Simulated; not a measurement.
# Si⁴⁺ in [Ne]: an all-electron calculation

Aim: the levels, the sizes of the orbitals and the parts of the energy of the silicon ion Si4+.

Program: a radial shooting solver on a logarithmic mesh, Libxc functionals. Level of theory: Dirac Kohn-Sham, PBE, spin-unpolarised, spherical densities, finite nucleus. These are calculated values, not measurements, unless marked.

### 1 What is computed

* element: silicon (Z = 14)
* charge: +4
* electrons: 10
* configuration: [Ne]
* nuclear rms radius: 3.1224 fm

Outer shells as boxes (Hund's rule):

Si⁴⁺
```
[He] core
2s [↑↓]
2p [↑↓][↑↓][↑↓]
```

### 2 The run

The run's settings:

```text
Z 14
configuration [Ne] 3s0 3p0 3d0
relativity Dirac
functional pbe,pbe
spin unpolarised
j_filling energy
nucleus finite rms 3.1224 fm
c 137.035999084
```

What does the calculation give?

As calculated:

| quantity | value |
| --- | --- |
| total energy | -286.05710 hartree |
| exchange-correlation share of it | 6.81 % |
| −T/E | 1.0032 |
| highest occupied level | 2p3/2, -148.32 eV |
| most extended occupied level | 2s1/2, <r> = 0.564 bohr |
| radius at density 0.001 e/bohr³ | 1.79 bohr |
| maxima of the radial density | 2 |
| ionisation energy, NIST | 166.77 (exp.) eV |

What this shows: 2 principal shells are occupied and 2 maxima appear in the radial density. −T/E is 1.003: with relativity the kinetic term as defined here no longer equals −E. The top level binds by 148.32 eV, 89 % of the NIST ionisation energy of 166.77 eV; the potential of a semilocal functional falls off too fast, so its top eigenvalue is too shallow. 

**Sources of the measured values.**

From NIST: ionisation energy of Si⁴⁺ 166.767 eV.

Timing: the run behind this took 0.06 s on one thread (processor not recorded).
